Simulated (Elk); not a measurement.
# RuRh (P-6m2) in Elk: reference runs, part 2 of 2

Elk 11.2.3 (patched build). The steps go on from the part before.

### 3 Single point, PBE (atoms moved at random, drawn with an rms of 0.05 Å)

Contents of elk.in:

```
tasks
  0

xctype
  20

rgkmax
  10.0

gmaxvr
  20.0

lmaxapw
  10

lmaxo
  10

nrmtscf
  1.5

nxlo
  2

lorbcnd
  .true.

nempty
  8

epspot
  1e-06

epsengy
  1e-05

maxscl
  120

stype
  3

swidth
  0.001837466

tforce
  .true.

sppath
  './'

avec
  5.12005234783 0.00000000000 0.00000000000
  -2.56002617401 4.43409540198 0.00000000000
  0.00000000000 0.00000000000 8.12273849183

atoms
  2
  'Rh.in'
  1
  0.6455620000 0.3491140000 -0.0047770000   0.000 0.000 0.000
  'Ru.in'
  1
  0.0049110000 -0.0011170000 0.5003260000   0.000 0.000 0.000

ngridk
  11 11 6
```

Contents of Rh.in:

```
 'Rh'                                       : spsymb
 'rhodium'                                  : spname
  -45.0000                                  : spzn
   187585.2511                              : spmass
  0.298142E-06    2.3000    45.1320    600    : rminsp, rmt, rmaxsp, nrmt
  15                                        : nstsp
   1   0   1   2.00000  T                   : nsp, lsp, ksp, occsp, spcore
   2   0   1   2.00000  T
   2   1   1   2.00000  T
   2   1   2   4.00000  T
   3   0   1   2.00000  T
   3   1   1   2.00000  T
   3   1   2   4.00000  T
   3   2   2   4.00000  T
   3   2   3   6.00000  T
   4   0   1   2.00000  F
   4   1   1   2.00000  F
   4   1   2   4.00000  F
   4   2   2   4.00000  F
   4   2   3   4.00000  F
   5   0   1   1.00000  F
   1                                        : apword
    0.1500   0  F                           : apwe0, apwdm, apwve
   0                                        : nlx
   6                                        : nlorb
   0   2                                    : lorbl, lorbord
    0.1500   0  F                           : lorbe0, lorbdm, lorbve
    0.1500   1  F
   1   2                                    : lorbl, lorbord
    0.1500   0  F                           : lorbe0, lorbdm, lorbve
    0.1500   1  F
   2   2                                    : lorbl, lorbord
    0.1500   0  F                           : lorbe0, lorbdm, lorbve
    0.1500   1  F
   0   2                                    : lorbl, lorbord
    0.1500   0  F                           : lorbe0, lorbdm, lorbve
   -3.0301   0  T
   1   2                                    : lorbl, lorbord
    0.1500   0  F                           : lorbe0, lorbdm, lorbve
   -1.8089   0  T
   2   2                                    : lorbl, lorbord
    0.1500   0  F                           : lorbe0, lorbdm, lorbve
   -0.2190   0  T
```

Contents of Ru.in:

```
 'Ru'                                       : spsymb
 'ruthenium'                                : spname
  -44.0000                                  : spzn
   184239.3393                              : spmass
  0.301511E-06    2.3000    45.0592    600    : rminsp, rmt, rmaxsp, nrmt
  15                                        : nstsp
   1   0   1   2.00000  T                   : nsp, lsp, ksp, occsp, spcore
   2   0   1   2.00000  T
   2   1   1   2.00000  T
   2   1   2   4.00000  T
   3   0   1   2.00000  T
   3   1   1   2.00000  T
   3   1   2   4.00000  T
   3   2   2   4.00000  T
   3   2   3   6.00000  T
   4   0   1   2.00000  F
   4   1   1   2.00000  F
   4   1   2   4.00000  F
   4   2   2   4.00000  F
   4   2   3   3.00000  F
   5   0   1   1.00000  F
   1                                        : apword
    0.1500   0  F                           : apwe0, apwdm, apwve
   0                                        : nlx
   6                                        : nlorb
   0   2                                    : lorbl, lorbord
    0.1500   0  F                           : lorbe0, lorbdm, lorbve
    0.1500   1  F
   1   2                                    : lorbl, lorbord
    0.1500   0  F                           : lorbe0, lorbdm, lorbve
    0.1500   1  F
   2   2                                    : lorbl, lorbord
    0.1500   0  F                           : lorbe0, lorbdm, lorbve
    0.1500   1  F
   0   2                                    : lorbl, lorbord
    0.1500   0  F                           : lorbe0, lorbdm, lorbve
   -2.8048   0  T
   1   2                                    : lorbl, lorbord
    0.1500   0  F                           : lorbe0, lorbdm, lorbve
   -1.6670   0  T
   2   2                                    : lorbl, lorbord
    0.1500   0  F                           : lorbe0, lorbdm, lorbve
   -0.1922   0  T
```

Potentials or basis: APW+lo converged.

The run is started by

```sh
OMP_NUM_THREADS=2 elk
```

INFO.OUT:

```text
┌─────────────────────────┐
│ Elk code version 11.2.3 │
└─────────────────────────┘

All units are atomic (Hartree, Bohr, etc.)

┌─────────────────────────────────────────────────┐
│ Ground-state run starting from atomic densities │
└─────────────────────────────────────────────────┘

Lattice vectors :
   5.120052348       0.000000000       0.000000000
  -2.560026174       4.434095402       0.000000000
   0.000000000       0.000000000       8.122738492

Reciprocal lattice vectors :
   1.227172083      0.7085081328      -0.000000000
   0.000000000       1.417016265       0.000000000
   0.000000000      -0.000000000      0.7735304188

Unit cell volume      :    184.4089121
Brillouin zone volume :    1.345109684

Muffin-tin inner radius fraction :   0.1000000000E-01

Nuclei treated as point charges

Species : 1 (Rh)
 parameters loaded from : Rh.in
 name : rhodium
 nuclear charge    :   -45.00000000
 electronic charge :    45.00000000
 atomic mass :    187585.2511
 muffin-tin radius :    2.300000000
 number of radial points in muffin-tin :    897
 inner part over the whole radius :   0.9946112899E-02
 number on inner part of muffin-tin    :    643
 approximate nuclear radius :   0.8524867730E-04
 number of mesh points to nuclear radius :    335
 atomic positions (lattice), magnetic fields (Cartesian) :
  1 :   0.00000000  0.00000000  0.00000000    0.00000000  0.00000000  0.00000000

Species : 2 (Ru)
 parameters loaded from : Ru.in
 name : ruthenium
 nuclear charge    :   -44.00000000
 electronic charge :    44.00000000
 atomic mass :    184239.3393
 muffin-tin radius :    2.300000000
 number of radial points in muffin-tin :    897
 inner part over the whole radius :   0.9977845563E-02
 number on inner part of muffin-tin    :    643
 approximate nuclear radius :   0.8462081736E-04
 number of mesh points to nuclear radius :    334
 atomic positions (lattice), magnetic fields (Cartesian) :
  1 :   0.35934900  0.64976900  0.50510300    0.00000000  0.00000000  0.00000000

Total number of atoms per unit cell :    2
Total muffin-tin volume :    101.9300208
 ratio of muffin-tin to unit cell volume :   0.5527391257

Spin treatment :
 spin-unpolarised

Number of Bravais lattice symmetries :   24
Number of crystal symmetries         :    1
Crystal has no inversion symmetry
[... 135 lines left out ...]
  species : 1 (Rh)
   atom 1                    :    42.95239789     ( -0.9171798219E-06)
  species : 2 (Ru)
   atom 1                    :    41.78297601     ( -0.5936972762E-06)
 total in muffin-tins        :    84.73537390
 total calculated charge     :    89.00000392
 total charge                :    89.00000000
 error                       :   0.3916714789E-05

RMS change in Kohn-Sham potential (target) :   0.1082829641     (  0.1000000000E-05)
Absolute change in total energy (target)   :   0.9419833607E-01 (  0.1000000000E-04)

[... 15 loops left out; their totals and residuals stand in TOTENERGY.OUT and RMSDVS.OUT ...]

┌──────────────────┐
│ Loop number : 18 │
└──────────────────┘

Energies :
 Fermi                       :     0.53996296304909
 sum of occupied eigenvalues :     -5543.1611960356
 electron kinetic            :      9702.8088531515
 core electron kinetic       :      9421.5532812787
 Coulomb                     :     -18747.108372115
 Coulomb potential           :     -14890.171025641
 nuclear-nuclear             :     -1265.6560529096
 electron-nuclear            :     -20107.531990368
 Madelung                    :     -11302.022859295
 xc potential                :     -355.79902354611
 exchange                    :     -268.07490338886
 correlation                 :     -4.7540689015232
 electron entropic           :    -0.57268794837931E-03
 total energy                :     -9317.1290639422
[... 9 lines left out ...]
Charges :
 core                        :    56.00000000
 valence                     :    33.00000000
 interstitial                :    3.742072478
 muffin-tins (core leakage)
  species : 1 (Rh)
   atom 1                    :    43.23251323     ( -0.9264432990E-06)
  species : 2 (Ru)
   atom 1                    :    42.02541429     ( -0.6215014814E-06)
 total in muffin-tins        :    85.25792752
 total calculated charge     :    89.00000272
 total charge                :    89.00000000
 error                       :   0.2723520453E-05

RMS change in Kohn-Sham potential (target) :   0.2769053292E-07 (  0.1000000000E-05)
Absolute change in total energy (target)   :   0.1062662704E-05 (  0.1000000000E-04)

Convergence targets achieved

┌──────────────────┐
│ Loop number : 19 │
└──────────────────┘

Energies :
 Fermi                       :     0.53996298628281
 sum of occupied eigenvalues :     -5543.1611939566
 electron kinetic            :      9702.8088552040
 core electron kinetic       :      9421.5532826483
 Coulomb                     :     -18747.108372573
 Coulomb potential           :     -14890.171025948
 nuclear-nuclear             :     -1265.6560529096
 electron-nuclear            :     -20107.531990835
 Madelung                    :     -11302.022859599
 xc potential                :     -355.79902321264
 exchange                    :     -268.07490339204
 correlation                 :     -4.7540689008653
 electron entropic           :    -0.57268794853261E-03
 total energy                :     -9317.1290623498
[... 9 lines left out ...]
Charges :
 core                        :    56.00000000
 valence                     :    33.00000000
 interstitial                :    3.742072469
 muffin-tins (core leakage)
  species : 1 (Rh)
   atom 1                    :    43.23251318     ( -0.9264450078E-06)
  species : 2 (Ru)
   atom 1                    :    42.02541435     ( -0.6215002557E-06)
 total in muffin-tins        :    85.25792753
 total calculated charge     :    89.00000272
 total charge                :    89.00000000
 error                       :   0.2723520709E-05

┌──────────────────────────────┐
│ Self-consistent loop stopped │
└──────────────────────────────┘

Wrote STATE.OUT

Warning : forces can be off the total's slope at a low rgkmax or by a GGA

Forces :
 species :    1 (Rh)
  atom :    1
   Hellmann-Feynman          :     0.08620770   -0.03377306    0.02530154
   IBS                       :    -0.07468292    0.02877064   -0.02033741
   total force               :     0.01152478   -0.00500242    0.00496413
   total magnitude           :     0.01350879
 species :    2 (Ru)
  atom :    1
   Hellmann-Feynman          :    -0.07184535    0.02883983   -0.02358812
   IBS                       :     0.06032057   -0.02383742    0.01862400
   total force               :    -0.01152478    0.00500242   -0.00496413
   total magnitude           :     0.01350879
```

Run time: 38 min. Hardware: 2 threads of Arm Neoverse V1, shared host; peak memory 0.42 GiB.

Results:

```
Free energy                          : -253531.9976 eV
Largest force                        : 0.695 eV/Å
Band gap on the k mesh               : none (metal or under the smearing width)
Density of states at the Fermi level : 1.90 states/eV per cell
```

Forces in eV/Å, atoms in the order of the input:
```
Rh   0.593 -0.257  0.255
Ru  -0.593  0.257 -0.255
```

Levels at points of the mesh, in eV from the Fermi level:
| k point | band 14 | band 15 | band 16 | band 17 | band 18 | band 19 |
| --- | --- | --- | --- | --- | --- | --- |
| (0.00, 0.00, 0.00) | -2.24 | -2.18 | -2.08 | -1.66 | 0.31 | 0.89 |
| (0.00, 0.00, 0.50) | -3.01 | -2.89 | -2.83 | -0.52 | -0.30 | 0.18 |

